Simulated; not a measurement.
# Sr3Ag: single points about a listed cell, part 2 of 2

A set of self-consistent runs on Sr3Ag under random distortions, further strains and shifts, swapped elements, distortions that keep the symmetry, to map its energy surface near the listed cell.

DFT PBEsol, scalar-relativistic, plane waves, PAW.

## 6. A random distortion, cell strained

What differs from the listed cell: strain xx, yy, zz, yz, xz, xy = +4.3, +3.8, +4.7, -0.7, -0.6, +1.0 %; atoms moved by 0.03 Å root mean square, at most 0.05 Å.

File input.yaml:

```yaml
crystal:
  lattice:
    - [5.7259393588, 0.05490875, -0.0321765275]
    - [0.05490875, 5.7004616988, -0.0405775662]
    - [-0.0321765275, -0.0405775662, 5.7498795737]
  atoms:
    - { symbol: Sr, position: [-0.0069205728, 0.503259954, 0.4967837549] }
    - { symbol: Sr, position: [0.501943224, -0.0015808045, 0.5022236893] }
    - { symbol: Sr, position: [0.5042525098, 0.5008668928, 0.0030432308] }
    - { symbol: Ag, position: [0.0007248389, -0.0025460423, -0.0020524962] }
basis:
  ecutwfc: 420
kpoints:
  mp_grid: { grid: [6, 6, 6] }
hamiltonian:
  xc: pbesol
scf:
  occupations: { method: gaussian, width: 0.1 }
output:
  forces: true
  stress: true
  eigenvalues: true
  populations: true
```

Run with:

```
$ dft run input.yaml --threads 1 --pin off --max-ram 1331MiB --backend cpu --events-out ev --progress --plain --runs-dir out
```

The program printed:

```text
Warning: RAYON_NUM_THREADS=1 ignored (pool sized by the plan → 1); use --threads N
Engine: dft, x86_64-unknown-linux-gnu
Pseudopotentials: kind: paw
Pseudopotential: Sr, paw, valence charge 10, recommended cutoff 420 eV (normal), Sr.paw
Pseudopotential: Ag, paw, valence charge 19, recommended cutoff 420 eV (normal), Ag.paw
Functional definition: PBEsol
  exchange = pbesol_x
  correlation = pbesol_c
Crystal: 4 atoms, lattice volume = 187.646 Å³
Basis set: ecut = 420 eV, 3727 PW (Γ), exchange–correlation on 80×80×80 points (8 copies of the dense FFT grid, shifted against one another)
Bands: 30, of which v1, the nominal top of the filled ones, is band 25 counted from 1 (24 counted from 0)
Symmetry: 1 space group operations
Space group: P1 (ITA 1), of the structure as read, at distance tolerance 5.7e-5 Å
k-points: 112 of 216 (time reversal used)
Non-local potential: Sr, projectors of the file, l = 0: 3, l = 1: 2, l = 2: 2
Non-local potential: Ag, projectors of the file, l = 0: 3, l = 1: 2, l = 2: 2, l = 3: 1
PAW form: soft (Blöchl's): semilocal exchange-correlation on the pseudo side does not see the compensation charge
PAW frozen core: Sr, regenerated for the run's functional, and the local potential with it (the file was generated under x = pbe(κ = 0.804, μ = 0.2195149727645171), c = pbe(β = 0.06672455060314922))
PAW frozen core: Ag, regenerated for the run's functional, and the local potential with it (the file was generated under x = pbe(κ = 0.804, μ = 0.2195149727645171), c = pbe(β = 0.06672455060314922))
PAW one-centre angular grid: Sr, 110 points (default); XC on 64 Gauss nodes
PAW one-centre angular grid: Ag, 590 points (default); XC on 64 Gauss nodes
Initial density: superposition of atomic densities (neutral atoms: chi_scale 0, normalization atom), corrected by the library's trained network
Initial wavefunctions: pseudopotential atomic-orbital guess
Functional: x = pbesol(κ = 0.804, μ = 0.12345679012345678), c = pbesol(β = 0.046)
SCF iter   1: F=—  HF=-17998.323303 eV  |F-HF|=—  |Δ(HF+E_count)|=         —  Δρ=2.69e-3  dr2=2.09e-2  ethr=1.77e-3  ⟨swp⟩=9.3  Hψ=17119  notcnv=0
preconditioner: auto → Kerker (q_TF=auto, 2.181 Å⁻¹)  [metal: Δε(μ)=0.007 eV  Ē_g=3.750 eV  σ=0.100 eV  W_gap=0.04  n_scr=26 (ndim 8)  ℏωp=11.2 eV  f_vac=0.000  D(μ)=4.00/eV (n_scr^D=26)]
SCF iter   2: F=—  HF=-17998.324336 eV  |F-HF|=—  |Δ(HF+E_count)|=   1.03e-3  Δρ=1.15e-3  dr2=4.28e-3  ethr=4.27e-5  ⟨swp⟩=2.3  Hψ=6106  notcnv=0  defer=11
SCF iter   3: F=—  HF=-17998.323841 eV  |F-HF|=—  |Δ(HF+E_count)|=   4.95e-4  Δρ=5.95e-4  dr2=1.66e-3  ethr=8.73e-6  ⟨swp⟩=1.0  Hψ=3302  notcnv=0  defer=11
SCF iter   4: F=—  HF=-17998.323492 eV  |F-HF|=—  |Δ(HF+E_count)|=   3.50e-4  Δρ=1.79e-4  dr2=8.32e-5  ethr=3.39e-6  ⟨swp⟩=2.0  Hψ=4265  notcnv=0  defer=11
SCF iter   5: F=—  HF=-17998.323469 eV  |F-HF|=—  |Δ(HF+E_count)|=   2.26e-5  Δρ=6.39e-5  dr2=7.49e-6  ethr=1.70e-7  ⟨swp⟩=2.0  Hψ=4910  notcnv=0  defer=11
SCF iter   6: F=—  HF=-17998.323468 eV  |F-HF|=—  |Δ(HF+E_count)|=   5.72e-7  Δρ=1.71e-5  dr2=6.73e-7  ethr=1.53e-8  ⟨swp⟩=2.6  Hψ=5592  notcnv=0  defer=11
SCF iter   7: F=-17998.323468 eV  HF=-17998.323468 eV  |F-HF|=8.25e-9  |Δ(HF+E_count)|=   7.38e-8  Δρ=2.56e-6  dr2=2.63e-8  ethr=2.04e-10  ⟨swp⟩=9.9  Hψ=17079  notcnv=0
SCF 1 converged in 7 iterations: F = -17998.323468 eV  dr2 = 2.63e-8
SCF converged after 7 iterations
Free energy (F): -17998.323468 eV
Harris-Foulkes:  -17998.323468 eV  (|F-HF|=8.25e-9)
Internal energy: -17998.303434 eV  (E = F + TS)
E sigma→0 (E₀):  -17998.313451 eV
Entropy (-TS):   -0.020035 eV (-5.009 meV/atom)
Fermi energy:    5.729725 eV
--- Per-component energies (eV) ---
  E_band       = -832.953445
  E_kinetic    = 1249.578330
  E_local      = -6172.387748  (includes V_loc(G=0)·N_el)
  E_nonlocal   = 695.866298
  E_hartree    = 2319.818430
  E_xc         = -689.867749
  E_vxc        = -707.117276  (∫ρ·V_xc dr)
  E_paw        = -11769.365117  (= ΣΔE_a)
  E_vpaw       = -538.530041  (= ΣTr[D̂ρ^β])
  E_aug_tail   = 0.000288  (compensation charges beyond the density's cutoff)
  E_ewald      = -3632.671947
  E_core_change = 0.725781  (= ΣΔE_core)
  E_smearing   = -0.020035  (= −TS)
  E_closure    = 0.000000  (closes the sum)
  Σ components = -17998.323468   (vs F -17998.323468, Δ=0.00e0)
--- Forces (eV/Å), atoms counted from 1 ---
  atom   1  Sr     0.17431646    -0.03055198     0.04778184
  atom   2  Sr    -0.06943296     0.06048506     0.01782732
  atom   3  Sr    -0.07709740    -0.01297004    -0.07055924
  atom   4  Ag    -0.02777440    -0.01694809     0.00495263
  max |Σ_I F_I| component: 1.50e-5 eV/Å
--- Stress (GPa, compression-positive) ---
       -2.360703      -0.206420       0.121907
       -0.206420      -2.367165       0.148185
        0.121907       0.148185      -2.360920
  P = ⅓ Tr σ = -2.3629 GPa (-23.629 kbar)
--- Band table (eV; the first three rows and the last of 112) ---
  k-point 0: bands = ["-85.7003", "-49.2076", "-49.2052", "-49.2005", "-30.8187", "-30.7911", "-30.7885", "-12.9318", "-12.9093", "-12.9035", "-12.7879", "-12.7838", "-12.7708", "-12.6977", "-12.6905", "-12.6874", "1.7523", "1.8362", "1.8381", "1.8711", "1.8712", "1.8774", "4.5114", "6.1020", "6.1340", "6.5509", "6.6268", "6.6376", "6.9418", "6.9765"]
  k-point 1: bands = ["-85.7003", "-49.2076", "-49.2052", "-49.2005", "-30.8170", "-30.7927", "-30.7886", "-12.9222", "-12.8983", "-12.8949", "-12.7905", "-12.7853", "-12.7732", "-12.7101", "-12.6997", "-12.6928", "1.8435", "1.8453", "1.8737", "1.8747", "1.8795", "1.9176", "4.4908", "5.6267", "6.2887", "6.4877", "6.5486", "6.6562", "7.0372", "7.0666"]
  k-point 2: bands = ["-85.7003", "-49.2076", "-49.2052", "-49.2005", "-30.8125", "-30.7971", "-30.7886", "-12.9014", "-12.8746", "-12.8644", "-12.7979", "-12.7920", "-12.7784", "-12.7514", "-12.7122", "-12.7034", "1.8583", "1.8663", "1.8813", "1.8823", "1.8882", "2.3745", "3.9836", "5.4695", "6.3484", "6.4023", "6.7218", "6.7562", "7.1518", "7.1782"]
  k-point 111: bands = ["-85.7003", "-49.2076", "-49.2052", "-49.2005", "-30.8018", "-30.7994", "-30.7968", "-12.9885", "-12.9004", "-12.8972", "-12.8936", "-12.7101", "-12.7073", "-12.7045", "-12.6967", "-12.6902", "1.8251", "1.8269", "1.8322", "1.9321", "1.9326", "3.6164", "5.1179", "5.2130", "5.2382", "5.8613", "5.9471", "5.9630", "6.0751", "7.9809"]
--- Löwdin populations: 4 sites ---
  site symbol       q [e]
     0     Sr      9.3784
     1     Sr      9.3783
     2     Sr      9.3789
     3     Ag     19.5443
  spilling = 0.026942 (of n_electrons = 49.000000)
```

Run time: 30 s. Hardware: 1 thread of an x86-64 CPU, shared host; peak memory 0.69 GiB.

Site by site:

```tsv
atom	Löwdin electrons
Sr1	9.38
Sr2	9.38
Sr3	9.38
Ag4	19.54
```

The Löwdin counts miss 1.32 of the 49 electrons, which the atomic orbitals do not span, so they are no charges.

## 7. A distortion that keeps the symmetry

The change: strain xx, yy, zz, yz, xz, xy = -2.5, -2.5, -2.5, +0.0, +0.0, +0.0 %.

File input.yaml:

```yaml
crystal:
  lattice:
    - [5.3526147675, 0.0, 0.0]
    - [0.0, 5.3526147675, 0.0]
    - [0.0, 0.0, 5.3526147675]
  atoms:
    - { symbol: Sr, position: [0.0, 0.5, 0.5] }
    - { symbol: Sr, position: [0.5, 0.0, 0.5] }
    - { symbol: Sr, position: [0.5, 0.5, 0.0] }
    - { symbol: Ag, position: [0.0, 0.0, 0.0] }
basis:
  ecutwfc: 420
kpoints:
  mp_grid: { grid: [8, 8, 8] }
hamiltonian:
  xc: pbesol
scf:
  occupations: { method: gaussian, width: 0.1 }
output:
  forces: true
  stress: true
  eigenvalues: true
```

Run with:

```
$ dft run input.yaml --threads 1 --pin off --max-ram 1331MiB --backend cpu --events-out ev --progress --plain --runs-dir out
```

The program printed:

```text
Warning: RAYON_NUM_THREADS=1 ignored (pool sized by the plan → 1); use --threads N
[... 7 set-up lines as earlier in the session ...]
Crystal: 4 atoms, lattice volume = 153.355 Å³
Basis set: ecut = 420 eV, 2969 PW (Γ), exchange–correlation on 72×72×72 points (8 copies of the dense FFT grid, shifted against one another)
Bands: 30, of which v1, the nominal top of the filled ones, is band 25 counted from 1 (24 counted from 0)
[... 1 set-up line as earlier in the session ...]
Space group: Pm-3m (ITA 221), of the structure as read, at distance tolerance 5.4e-5 Å
k-points: 35 of 512
[... 10 set-up lines as earlier in the session ...]
SCF iter   1: F=—  HF=-17998.663326 eV  |F-HF|=—  |Δ(HF+E_count)|=         —  Δρ=3.41e-3  dr2=2.71e-2  ethr=1.77e-3  ⟨swp⟩=9.4  Hψ=5485  notcnv=0
preconditioner: auto → Kerker (q_TF=auto, 2.256 Å⁻¹)  [metal: Δε(μ)=0.015 eV  Ē_g=4.039 eV  σ=0.100 eV  W_gap=0.08  n_scr=26 (ndim 8)  ℏωp=12.4 eV  f_vac=0.000  D(μ)=4.18/eV (n_scr^D=26)]
SCF iter   2: F=—  HF=-17998.661311 eV  |F-HF|=—  |Δ(HF+E_count)|=   2.01e-3  Δρ=1.35e-3  dr2=4.69e-3  ethr=5.53e-5  ⟨swp⟩=2.0  Hψ=1625  notcnv=0  defer=1
SCF iter   3: F=—  HF=-17998.660779 eV  |F-HF|=—  |Δ(HF+E_count)|=   5.32e-4  Δρ=7.06e-4  dr2=1.62e-3  ethr=9.58e-6  ⟨swp⟩=1.7  Hψ=1099  notcnv=0  defer=2
SCF iter   4: F=—  HF=-17998.660543 eV  |F-HF|=—  |Δ(HF+E_count)|=   2.36e-4  Δρ=2.08e-4  dr2=7.67e-5  ethr=3.30e-6  ⟨swp⟩=2.0  Hψ=1331  notcnv=0  defer=4
SCF iter   5: F=—  HF=-17998.660500 eV  |F-HF|=—  |Δ(HF+E_count)|=   4.35e-5  Δρ=7.76e-5  dr2=1.39e-5  ethr=1.57e-7  ⟨swp⟩=2.7  Hψ=1848  notcnv=0  defer=4
SCF iter   6: F=—  HF=-17998.660497 eV  |F-HF|=—  |Δ(HF+E_count)|=   2.55e-6  Δρ=1.09e-5  dr2=2.01e-7  ethr=2.85e-8  ⟨swp⟩=2.0  Hψ=1333  notcnv=0  defer=4
SCF iter   7: F=-17998.660497 eV  HF=-17998.660497 eV  |F-HF|=8.29e-9  |Δ(HF+E_count)|=   4.57e-8  Δρ=3.18e-6  dr2=2.20e-8  ethr=2.04e-10  ⟨swp⟩=8.1  Hψ=5116  notcnv=0
SCF 1 converged in 7 iterations: F = -17998.660497 eV  dr2 = 2.20e-8
SCF converged after 7 iterations
Free energy (F): -17998.660497 eV
Harris-Foulkes:  -17998.660497 eV  (|F-HF|=8.29e-9)
Internal energy: -17998.639148 eV  (E = F + TS)
E sigma→0 (E₀):  -17998.649822 eV
Entropy (-TS):   -0.021350 eV (-5.337 meV/atom)
Fermi energy:    7.501163 eV
--- Per-component energies (eV) ---
  E_band       = -744.848696
  E_kinetic    = 1255.882707
  E_local      = -5757.727312  (includes V_loc(G=0)·N_el)
  E_nonlocal   = 695.185648
  E_hartree    = 2155.590891
  E_xc         = -693.664002
  E_vxc        = -712.240669  (∫ρ·V_xc dr)
  E_paw        = -11768.572839  (= ΣΔE_a)
  E_vpaw       = -537.120973  (= ΣTr[D̂ρ^β])
  E_aug_tail   = 0.000287  (compensation charges beyond the density's cutoff)
  E_ewald      = -3886.060309
  E_core_change = 0.725781  (= ΣΔE_core)
  E_smearing   = -0.021350  (= −TS)
  E_closure    = -0.000000  (closes the sum)
  Σ components = -17998.660497   (vs F -17998.660497, Δ=0.00e0)
--- Forces (eV/Å), atoms counted from 1 ---
  atom   1  Sr     0.00000000     0.00000000    -0.00000000
  atom   2  Sr    -0.00000000    -0.00000000     0.00000000
  atom   3  Sr    -0.00000000     0.00000000     0.00000000
  atom   4  Ag    -0.00000000     0.00000000     0.00000000
  max |Σ_I F_I| component: 2.61e-30 eV/Å
--- Stress (GPa, compression-positive) ---
       -0.102321       0.000000       0.000000
       -0.000000      -0.102321       0.000000
        0.000000       0.000000      -0.102321
  P = ⅓ Tr σ = -0.1023 GPa (-1.023 kbar)
--- Band table (eV; the first three rows and the last of 35) ---
  k-point 0: bands = ["-84.2702", "-47.7622", "-47.7622", "-47.7622", "-28.7031", "-28.6341", "-28.6341", "-10.9272", "-10.9272", "-10.9272", "-10.6585", "-10.6585", "-10.6585", "-10.5058", "-10.5058", "-10.5058", "3.0652", "3.2402", "3.2402", "3.2985", "3.2985", "3.2985", "5.9566", "7.8838", "7.8838", "8.3001", "8.3001", "8.3001", "9.1075", "9.1075"]
  k-point 1: bands = ["-84.2702", "-47.7622", "-47.7622", "-47.7622", "-28.7008", "-28.6364", "-28.6341", "-10.9182", "-10.9182", "-10.9136", "-10.6617", "-10.6617", "-10.6599", "-10.5242", "-10.5124", "-10.5124", "3.1708", "3.2488", "3.2568", "3.3004", "3.3042", "3.3042", "6.0020", "7.5664", "7.9888", "8.2638", "8.2638", "8.3282", "9.1082", "9.1082"]
  k-point 2: bands = ["-84.2702", "-47.7622", "-47.7622", "-47.7622", "-28.6943", "-28.6429", "-28.6340", "-10.8937", "-10.8937", "-10.8738", "-10.6720", "-10.6720", "-10.6634", "-10.5754", "-10.5283", "-10.5283", "3.2692", "3.2751", "3.3052", "3.3181", "3.3181", "3.5030", "5.9772", "7.0755", "8.1616", "8.1616", "8.2917", "8.4027", "9.1588", "9.1588"]
  k-point 34: bands = ["-84.2702", "-47.7622", "-47.7622", "-47.7622", "-28.6567", "-28.6567", "-28.6567", "-11.0807", "-10.8887", "-10.8887", "-10.8887", "-10.5184", "-10.5184", "-10.5182", "-10.5182", "-10.5182", "3.2409", "3.2409", "3.2409", "3.3961", "3.3961", "4.9283", "7.0215", "7.0215", "7.0215", "7.8224", "7.8224", "7.8224", "8.3605", "10.0220"]
```

Wall time 4.8 s (1 thread of an x86-64 CPU, shared host); peak memory 0.46 GiB.

## 8. A distortion of lower symmetry

The change: strain xx, yy, zz, yz, xz, xy = -5.1, -5.1, +3.9, +4.0, -4.0, +2.8 %; atoms moved by 0.06 Å root mean square, at most 0.10 Å.

File input.yaml:

```yaml
crystal:
  lattice:
    - [5.2133112688, 0.1517128762, -0.2206782662]
    - [0.1517128762, 5.2133112688, 0.2206782662]
    - [-0.2206782662, 0.2206782662, 5.7074900188]
  atoms:
    - { symbol: Sr, position: [-0.0045654202, 0.4976194708, 0.5027478141] }
    - { symbol: Sr, position: [0.4976194708, -0.0045654202, 0.4972521859] }
    - { symbol: Sr, position: [0.4939696934, 0.4939696934, 0.0] }
    - { symbol: Ag, position: [0.012976256, 0.012976256, 0.0] }
basis:
  ecutwfc: 420
kpoints:
  mp_grid: { grid: [8, 8, 8] }
hamiltonian:
  xc: pbesol
scf:
  occupations: { method: gaussian, width: 0.1 }
output:
  forces: true
  stress: true
  eigenvalues: true
```

Run with:

```
$ dft run input.yaml --threads 1 --pin off --max-ram 1331MiB --backend cpu --events-out ev --progress --plain --runs-dir out
```

The program printed:

```text
Warning: RAYON_NUM_THREADS=1 ignored (pool sized by the plan → 1); use --threads N
[... 7 set-up lines as earlier in the session ...]
Crystal: 4 atoms, lattice volume = 154.468 Å³
Basis set: ecut = 420 eV, 3051 PW (Γ), exchange–correlation on 72×72×80 points (8 copies of the dense FFT grid, shifted against one another)
Bands: 30, of which v1, the nominal top of the filled ones, is band 25 counted from 1 (24 counted from 0)
Symmetry: 2 space group operations
Space group: C2 (ITA 5), of the structure as read, at distance tolerance 5.4e-5 Å
k-points: 150 of 512 (time reversal used)
[... 10 set-up lines as earlier in the session ...]
SCF iter   1: F=—  HF=-17998.541415 eV  |F-HF|=—  |Δ(HF+E_count)|=         —  Δρ=3.25e-3  dr2=2.37e-2  ethr=1.77e-3  ⟨swp⟩=9.3  Hψ=23321  notcnv=0
preconditioner: auto → Kerker (q_TF=auto, 2.253 Å⁻¹)  [metal: Δε(μ)=0.011 eV  Ē_g=4.041 eV  σ=0.100 eV  W_gap=0.06  n_scr=28 (ndim 8)  ℏωp=12.3 eV  f_vac=0.000  D(μ)=4.06/eV (n_scr^D=24)]
SCF iter   2: F=—  HF=-17998.541265 eV  |F-HF|=—  |Δ(HF+E_count)|=   1.51e-4  Δρ=1.39e-3  dr2=4.90e-3  ethr=4.84e-5  ⟨swp⟩=2.0  Hψ=6992  notcnv=0  defer=9
SCF iter   3: F=—  HF=-17998.540729 eV  |F-HF|=—  |Δ(HF+E_count)|=   5.35e-4  Δρ=7.05e-4  dr2=1.63e-3  ethr=1.00e-5  ⟨swp⟩=1.0  Hψ=4437  notcnv=0  defer=9
SCF iter   4: F=—  HF=-17998.540492 eV  |F-HF|=—  |Δ(HF+E_count)|=   2.37e-4  Δρ=2.07e-4  dr2=7.71e-5  ethr=3.33e-6  ⟨swp⟩=2.0  Hψ=5712  notcnv=0  defer=9
SCF iter   5: F=—  HF=-17998.540462 eV  |F-HF|=—  |Δ(HF+E_count)|=   3.01e-5  Δρ=7.88e-5  dr2=1.23e-5  ethr=1.57e-7  ⟨swp⟩=2.9  Hψ=8621  notcnv=0  defer=9
SCF iter   6: F=—  HF=-17998.540460 eV  |F-HF|=—  |Δ(HF+E_count)|=   1.89e-6  Δρ=2.06e-5  dr2=8.78e-7  ethr=2.51e-8  ⟨swp⟩=2.0  Hψ=5616  notcnv=0  defer=9
SCF iter   7: F=-17998.540460 eV  HF=-17998.540460 eV  |F-HF|=3.15e-9  |Δ(HF+E_count)|=   1.17e-7  Δρ=3.11e-6  dr2=2.51e-8  ethr=2.04e-10  ⟨swp⟩=7.9  Hψ=24576  notcnv=0
SCF 1 converged in 7 iterations: F = -17998.540460 eV  dr2 = 2.51e-8
SCF converged after 7 iterations
Free energy (F): -17998.540460 eV
Harris-Foulkes:  -17998.540460 eV  (|F-HF|=3.15e-9)
Internal energy: -17998.520306 eV  (E = F + TS)
E sigma→0 (E₀):  -17998.530383 eV
Entropy (-TS):   -0.020154 eV (-5.039 meV/atom)
Fermi energy:    7.391782 eV
--- Per-component energies (eV) ---
  E_band       = -749.309657
  E_kinetic    = 1255.890738
  E_local      = -5788.067754  (includes V_loc(G=0)·N_el)
  E_nonlocal   = 695.091677
  E_hartree    = 2168.548331
  E_xc         = -693.589650
  E_vxc        = -712.147637  (∫ρ·V_xc dr)
  E_paw        = -11768.597390  (= ΣΔE_a)
  E_vpaw       = -537.167471  (= ΣTr[D̂ρ^β])
  E_aug_tail   = 0.000288  (compensation charges beyond the density's cutoff)
  E_ewald      = -3868.522327
  E_core_change = 0.725781  (= ΣΔE_core)
  E_smearing   = -0.020154  (= −TS)
  E_closure    = -0.000000  (closes the sum)
  Σ components = -17998.540460   (vs F -17998.540460, Δ=0.00e0)
--- Forces (eV/Å), atoms counted from 1 ---
  atom   1  Sr     0.06142324    -0.05154982    -0.03457769
  atom   2  Sr    -0.05154982     0.06142324     0.03457769
  atom   3  Sr     0.00454088     0.00454088     0.00000000
  atom   4  Ag    -0.01441662    -0.01441662    -0.00000000
  max |Σ_I F_I| component: 2.31e-6 eV/Å
--- Stress (GPa, compression-positive) ---
       -0.005867      -0.879504       0.885498
       -0.879504      -0.005867      -0.885498
        0.885498      -0.885498      -0.441538
  P = ⅓ Tr σ = -0.1511 GPa (-1.511 kbar)
--- Band table (eV; the first three rows and the last of 150) ---
  k-point 0: bands = ["-84.3456", "-47.8658", "-47.8345", "-47.8146", "-28.8167", "-28.7404", "-28.7385", "-11.1239", "-11.1074", "-10.9207", "-10.8387", "-10.7228", "-10.7014", "-10.6297", "-10.6243", "-10.5720", "3.0112", "3.1382", "3.1658", "3.1945", "3.2492", "3.2554", "5.8859", "7.5624", "7.9625", "8.0736", "8.1256", "8.4776", "8.5137", "9.3633"]
  k-point 1: bands = ["-84.3456", "-47.8658", "-47.8345", "-47.8146", "-28.8152", "-28.7420", "-28.7384", "-11.1195", "-11.0911", "-10.9166", "-10.8353", "-10.7264", "-10.7051", "-10.6442", "-10.6297", "-10.5780", "3.0959", "3.1453", "3.1797", "3.1994", "3.2580", "3.2614", "5.8924", "7.2420", "8.0187", "8.1005", "8.1535", "8.4523", "8.7215", "9.3409"]
  k-point 2: bands = ["-84.3456", "-47.8658", "-47.8345", "-47.8146", "-28.8112", "-28.7461", "-28.7383", "-11.1085", "-11.0449", "-10.9057", "-10.8245", "-10.7379", "-10.7183", "-10.6895", "-10.6417", "-10.5874", "3.1623", "3.1690", "3.2075", "3.2552", "3.2745", "3.4230", "5.7400", "6.8662", "8.0473", "8.1651", "8.3090", "8.4319", "9.0117", "9.3149"]
  k-point 149: bands = ["-84.3456", "-47.8658", "-47.8345", "-47.8146", "-28.7817", "-28.7698", "-28.7427", "-11.2333", "-11.0738", "-10.9853", "-10.9170", "-10.6733", "-10.6372", "-10.6195", "-10.6040", "-10.5641", "3.1275", "3.1663", "3.1735", "3.3165", "3.3337", "4.8910", "6.7051", "6.8503", "7.2372", "7.6234", "7.6324", "7.8550", "8.5806", "9.3452"]
```

Wall time 29 s (1 thread of an x86-64 CPU, shared host); peak memory 0.73 GiB.

## 9. Results

This closing draws on all 2 parts.

| step | case | energy (meV/atom) | pressure (GPa) | largest force (eV/Å) | gap on the mesh (eV) |
| --- | --- | --- | --- | --- | --- |
| 3 | substitution of an element, cell strained: Sr → Be | n/a | -23.6 | 0.00 | 0.00 |
| 5 | substitution of an element, cell strained: Sr → Be | n/a | -22.7 | 0.00 | 0.00 |
| 6 | a random distortion, cell strained | +0.0 | -2.4 | 0.18 | 0.00 |
| 7 | a distortion that keeps the symmetry | -84.1* | -0.1 | 0.00 | 0.00 |
| 8 | a distortion of lower symmetry | -54.2* | -0.2 | 0.09 | 0.00 |

Energies are counted from step 6, with the smearing taken to zero; a star marks another k mesh, which can shift energies by itself, so starred rows don't rank against the others. Other atoms or functionals have another zero of energy (n/a). A gap of 0.00 means none on the mesh at this level.

Among the distorted cells of the listed formula and level the largest force, 0.18 eV/Å, acts on Sr1 in step 6. The distorted cells of the listed formula and level show no gap on the mesh.
